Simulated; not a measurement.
# CH₇AlBNSi: trial inputs and their diagnosis

3 inputs were typed for CH₇AlBNSi. Each is run as it stands; the log then has to tell whether the result can be used.

Program: an electronic-structure code, Gaussian basis. Level of theory: the settings change from run to run. These are calculated values, not measurements.

**1. The molecule**

The geometry comes from an earlier relaxation with PBE0-D4 in a triple-zeta def2 set; it is a stationary point, not always the lowest conformer.

SMILES `C[N]1B[SiH2][AlH]1`, 12 atoms, charge 0, spin multiplicity 1.

Atoms are counted from 1 here; the program's logs count them from 0.

Bond lengths: C1–N2 1.449 Å, C1–H6 1.092 Å, C1–H7 1.094 Å, C1–H8 1.094 Å, N2–B3 1.409 Å, N2–Al5 1.835 Å, B3–Si4 2.048 Å, B3–H9 1.202 Å, Si4–Al5 2.393 Å, Si4–H10 1.489 Å, Si4–H11 1.489 Å, Al5–H12 1.591 Å. Angles: N2–C1–H6 110.8°, N2–C1–H7 111.0°, N2–C1–H8 111.0°, H6–C1–H7 108.3°, H6–C1–H8 108.3°, H7–C1–H8 107.2°, C1–N2–B3 123.9°, C1–N2–Al5 134.1°, B3–N2–Al5 102.0°, N2–B3–Si4 107.0°, N2–B3–H9 121.3°, Si4–B3–H9 131.8°, B3–Si4–Al5 69.1°, B3–Si4–H10 117.2°, B3–Si4–H11 117.2°, Al5–Si4–H10 120.1°, Al5–Si4–H11 120.0°, H10–Si4–H11 108.7° and more.

**2. Input 1**

File in.yaml:

```yaml
crystal:
  periodic: [false, false, false]
  atoms:
    - {symbol: C, position_ang: [-3.879109, 1.539556, 0.699619]}
    - {symbol: N, position_ang: [-0.882205, 0.004942, 0.143213]}
    - {symbol: B, position_ang: [0.604928, -2.069053, 1.407898]}
    - {symbol: Si, position_ang: [4.758147, -2.122264, -0.253124]}
    - {symbol: Al, position_ang: [1.848822, 1.917061, -2.591944]}
    - {symbol: H, position_ang: [-4.915703, -0.291125, 2.336382]}
    - {symbol: H, position_ang: [-5.473272, 0.956907, -1.010491]}
    - {symbol: H, position_ang: [-4.301760, 3.650314, 1.209619]}
    - {symbol: H, position_ang: [-0.716977, -3.338702, 3.071780]}
    - {symbol: H, position_ang: [7.066769, -1.163229, 1.550206]}
    - {symbol: H, position_ang: [5.422100, -5.017727, -2.153397]}
    - {symbol: H, position_ang: [1.037295, 4.740458, -4.710582]}
basis:
  gaussian: {orbitals: pcseg-2}
hamiltonian: {xc: {name: SVWN5}}
output: {forces: true}
```

The run is started by

```sh
dft run in.yaml --threads 4 --pin off --events-out ev --progress --plain --max-ram 10444MiB
```

The log of the run, shortened:

```text
Functional definition: SVWN5
  name "SVWN5"
  cite "Dirac, Proc. Camb. Phil. Soc. 26, 376 (1930) doi:10.1017/S0305004100016108"
  cite "Slater, Phys. Rev. 81, 385 (1951) doi:10.1103/PhysRev.81.385"
  cite "Vosko, Wilk & Nusair, Can. J. Phys. 58, 1200 (1980) doi:10.1139/p80-159"
[...]
1372 factors; their error is unknown
[...]
mean field -17658.02894727 eV, -648.9205947704 hartree, gradient 2.4e-6 eV, S^2 0.000000; 20 other end points of the search recorded, 0 dependent functions left out
[...]
reference -17658.02904918 eV, -648.9205985156 hartree; 26, 26 occupied and 230, 230 virtual orbitals, 1372 factors
Total energy: -17658.02904918 eV, -648.9205985156 hartree
Atom 0 at    -3.879109     1.539556     0.699619 Å, force    -1.909951     0.419532    -0.026329 eV/Å
Atom 1 at    -0.882205     0.004942     0.143213 Å, force     0.674363    -0.881880     0.450345 eV/Å
Atom 2 at     0.604928    -2.069053     1.407898 Å, force    -1.581587     0.467882     0.359667 eV/Å
Atom 3 at     4.758147    -2.122264    -0.253124 Å, force     0.969246    -0.187723     0.389170 eV/Å
Atom 4 at     1.848822     1.917061    -2.591944 Å, force    -0.380953     0.351509    -0.118846 eV/Å
Atom 5 at    -4.915703    -0.291125     2.336382 Å, force     0.579018     1.016621    -0.767327 eV/Å
Atom 6 at    -5.473272     0.956907    -1.010491 Å, force     1.386862     0.569632     1.324291 eV/Å
Atom 7 at    -4.301760     3.650314     1.209619 Å, force     0.458896    -2.278529    -0.537578 eV/Å
Atom 8 at    -0.716977    -3.338702     3.071780 Å, force     0.866960     0.816656    -1.111084 eV/Å
Atom 9 at     7.066769    -1.163229     1.550206 Å, force    -1.081789    -0.493857    -0.848769 eV/Å
Atom 10 at     5.422100    -5.017727    -2.153397 Å, force    -0.137078     0.721558     0.506244 eV/Å
Atom 11 at     1.037295     4.740458    -4.710582 Å, force     0.156014    -0.521401     0.380215 eV/Å
Dipole moment:     1.039273     0.381706    -0.725572 e Å
```

It took 17 s on 4 threads of Arm Neoverse V1, shared host; peak memory 0.45 GiB.

What is wrong: It ended without an error, which proves nothing about the input. The geometry is stretched to more than twice its size. The shortest distance is 2.21 Å (C1–H8), against 1.09 Å in the relaxed molecule. Its coordinates are also moved off the relaxed structure. Its energy is no property of the relaxed molecule. Fix: use the relaxed coordinates.

**3. Input 2**

File in.yaml:

```yaml
crystal:
  periodic: [false, false, false]
  atoms:
    - {symbol: C, position_ang: [-3.998559, 1.285109, 0.672941]}
    - {symbol: N, position_ang: [-0.977537, 0.464521, 0.007497]}
    - {symbol: B, position_ang: [0.507413, -1.821810, 1.382012]}
    - {symbol: Si, position_ang: [4.678322, -2.046470, -0.365413]}
    - {symbol: Al, position_ang: [1.790193, 1.976869, -2.422332]}
    - {symbol: H, position_ang: [-5.020584, -0.055693, 2.409652]}
    - {symbol: H, position_ang: [-5.492112, 1.148164, -1.226209]}
    - {symbol: H, position_ang: [-4.255625, 3.637101, 1.525728]}
    - {symbol: H, position_ang: [-0.748767, -3.343119, 3.265641]}
    - {symbol: H, position_ang: [7.020358, -1.226647, 1.609413]}
    - {symbol: H, position_ang: [5.339824, -4.627864, -2.165944]}
    - {symbol: H, position_ang: [1.190967, 4.805647, -4.509514]}
basis:
  gaussian: {orbitals: def2-TZVPD, point_charges: [{charge: -1.00, position_ang: [7.241, -0.100, -0.037]}]}
hamiltonian: {xc: {name: PBE0}, dispersion: d4, pseudopotentials: {relativity: none}}
```

Launched as before.

The log of the run, shortened:

```text
Functional definition: PBE0
  name "PBE0"
  cite "Adamo & Barone, J. Chem. Phys. 110, 6158 (1999) doi:10.1063/1.478522"
  cite "Perdew, Burke & Ernzerhof, Phys. Rev. Lett. 77, 3865 (1996) doi:10.1103/PhysRevLett.77.3865"
  parent pbe
[...]
1465 factors; their error is unknown
[...]
mean field -17736.94287259 eV, -651.8206280361 hartree, gradient 1.1e-5 eV, S^2 0.000000; 20 other end points of the search recorded, 0 dependent functions left out
reference -17736.94295891 eV, -651.8206312082 hartree; 26, 26 occupied and 234, 234 virtual orbitals, 1465 factors
Total energy: -17737.10477338 eV, -651.8265777802 hartree
```

Run time: 55 s. Hardware: 4 threads of Arm Neoverse V1, shared host; peak memory 0.97 GiB.

**Diagnosis.** It ended without an error, which proves nothing about the input. The geometry is stretched to more than twice its size. The shortest distance is 2.42 Å (C1–H7), against 1.09 Å in the relaxed molecule. Its coordinates are also moved off the relaxed structure. Its energy is no property of the relaxed molecule. To mend it, use the relaxed coordinates, and remove the point charge.

**4. Input 3**

File in.yaml:

```yaml
crystal:
  periodic: [false, false, false]
  atoms:
    - {symbol: C, position_ang: [-1.099454, 0.421554, 0.200320]}
    - {symbol: N, position_ang: [-0.327264, 0.135250, 0.016747]}
    - {symbol: B, position_ang: [0.147397, -0.592833, 0.445001]}
    - {symbol: Si, position_ang: [1.460675, -0.548021, -0.128510]}
    - {symbol: Al, position_ang: [0.564561, 0.612839, -0.675640]}
    - {symbol: H, position_ang: [-1.352108, -0.033479, 0.768260]}
    - {symbol: H, position_ang: [-1.479633, 0.382254, -0.333622]}
    - {symbol: H, position_ang: [-1.316660, 1.141881, 0.491301]}
    - {symbol: H, position_ang: [-0.193259, -1.068292, 1.030847]}
    - {symbol: H, position_ang: [2.264181, -0.431300, 0.502347]}
    - {symbol: H, position_ang: [1.455083, -1.472780, -0.607183]}
    - {symbol: H, position_ang: [0.375136, 1.488732, -1.450047]}
basis:
  gaussian: {orbitals: aug-cc-pVDZ}
hamiltonian: {xc: {name: revPBE}, dispersion: d3bjatm}
scf: {lower_state_search: full}
output: {forces: true}
```

Same command.

The log of the run, shortened:

```text
Functional definition: revPBE
  name "revPBE"
  cite "Zhang & Yang, Phys. Rev. Lett. 80, 890 (1998) doi:10.1103/PhysRevLett.80.890"
  cite "Perdew, Burke & Ernzerhof, Phys. Rev. Lett. 77, 3865 (1996) doi:10.1103/PhysRevLett.77.3865"
[...]
1762 factors; their error is unknown
[...]
mean field -17693.74568345 eV, -650.2331606150 hartree, gradient 5.9e-5 eV, S^2 0.000000; 0 other end points of the search recorded, 0 dependent functions left out
[...]
reference -17693.74583561 eV, -650.2331662069 hartree; 26, 26 occupied and 160, 160 virtual orbitals, 1762 factors
Total energy: -17694.65792642 eV, -650.2666849261 hartree
Atom 0 at    -1.099454     0.421554     0.200320 Å, force   -85.257244    45.954382    49.653552 eV/Å
Atom 1 at    -0.327264     0.135250     0.016747 Å, force    58.354203   -19.910783   -26.078475 eV/Å
Atom 2 at     0.147397    -0.592833     0.445001 Å, force    24.130304   -36.113159    20.873787 eV/Å
Atom 3 at     1.460675    -0.548021    -0.128510 Å, force    26.811952    -8.868549    -2.663859 eV/Å
Atom 4 at     0.564561     0.612839    -0.675640 Å, force    28.558546    37.675373   -37.747297 eV/Å
Atom 5 at    -1.352108    -0.033479     0.768260 Å, force   -16.154224   -16.140501    23.430451 eV/Å
Atom 6 at    -1.479633     0.382254    -0.333622 Å, force   -39.310199    -2.431155   -48.242483 eV/Å
Atom 7 at    -1.316660     1.141881     0.491301 Å, force    -5.991037    22.604410     7.910134 eV/Å
Atom 8 at    -0.193259    -1.068292     1.030847 Å, force    -9.829439   -13.825717    17.046702 eV/Å
Atom 9 at     2.264181    -0.431300     0.502347 Å, force    20.320229     2.093191    15.449220 eV/Å
Atom 10 at     1.455083    -1.472780    -0.607183 Å, force     1.163939   -21.229879   -11.429962 eV/Å
Atom 11 at     0.375136     1.488732    -1.450047 Å, force    -2.797028    10.192386    -8.201770 eV/Å
Dipole moment:    -0.477924     0.264639     0.056022 e Å
```

It took 4.4 s on 4 threads of Arm Neoverse V1, shared host; peak memory 0.37 GiB.

What is wrong: The run converged, but a converged run isn't a right one. The geometry is squeezed well below its size. The shortest distance is 0.66 Å (C1–H7), against 1.09 Å in the relaxed molecule. Its energy is no property of the relaxed molecule. Cure: use the relaxed coordinates.

**5. How the tries ended**

```
input               level      ended                                                  cause   time
    1       SVWN5/pcseg-2  converged  the geometry is stretched to more than twice its size   17 s
    2     PBE0/def2-TZVPD  converged  the geometry is stretched to more than twice its size   55 s
    3  revPBE/aug-cc-pVDZ  converged           the geometry is squeezed well below its size  4.4 s
```

In words: 3 converged. The dangerous case is the input that converges on a wrong geometry, charge, spin, basis or grid: often only a look at the input shows it.
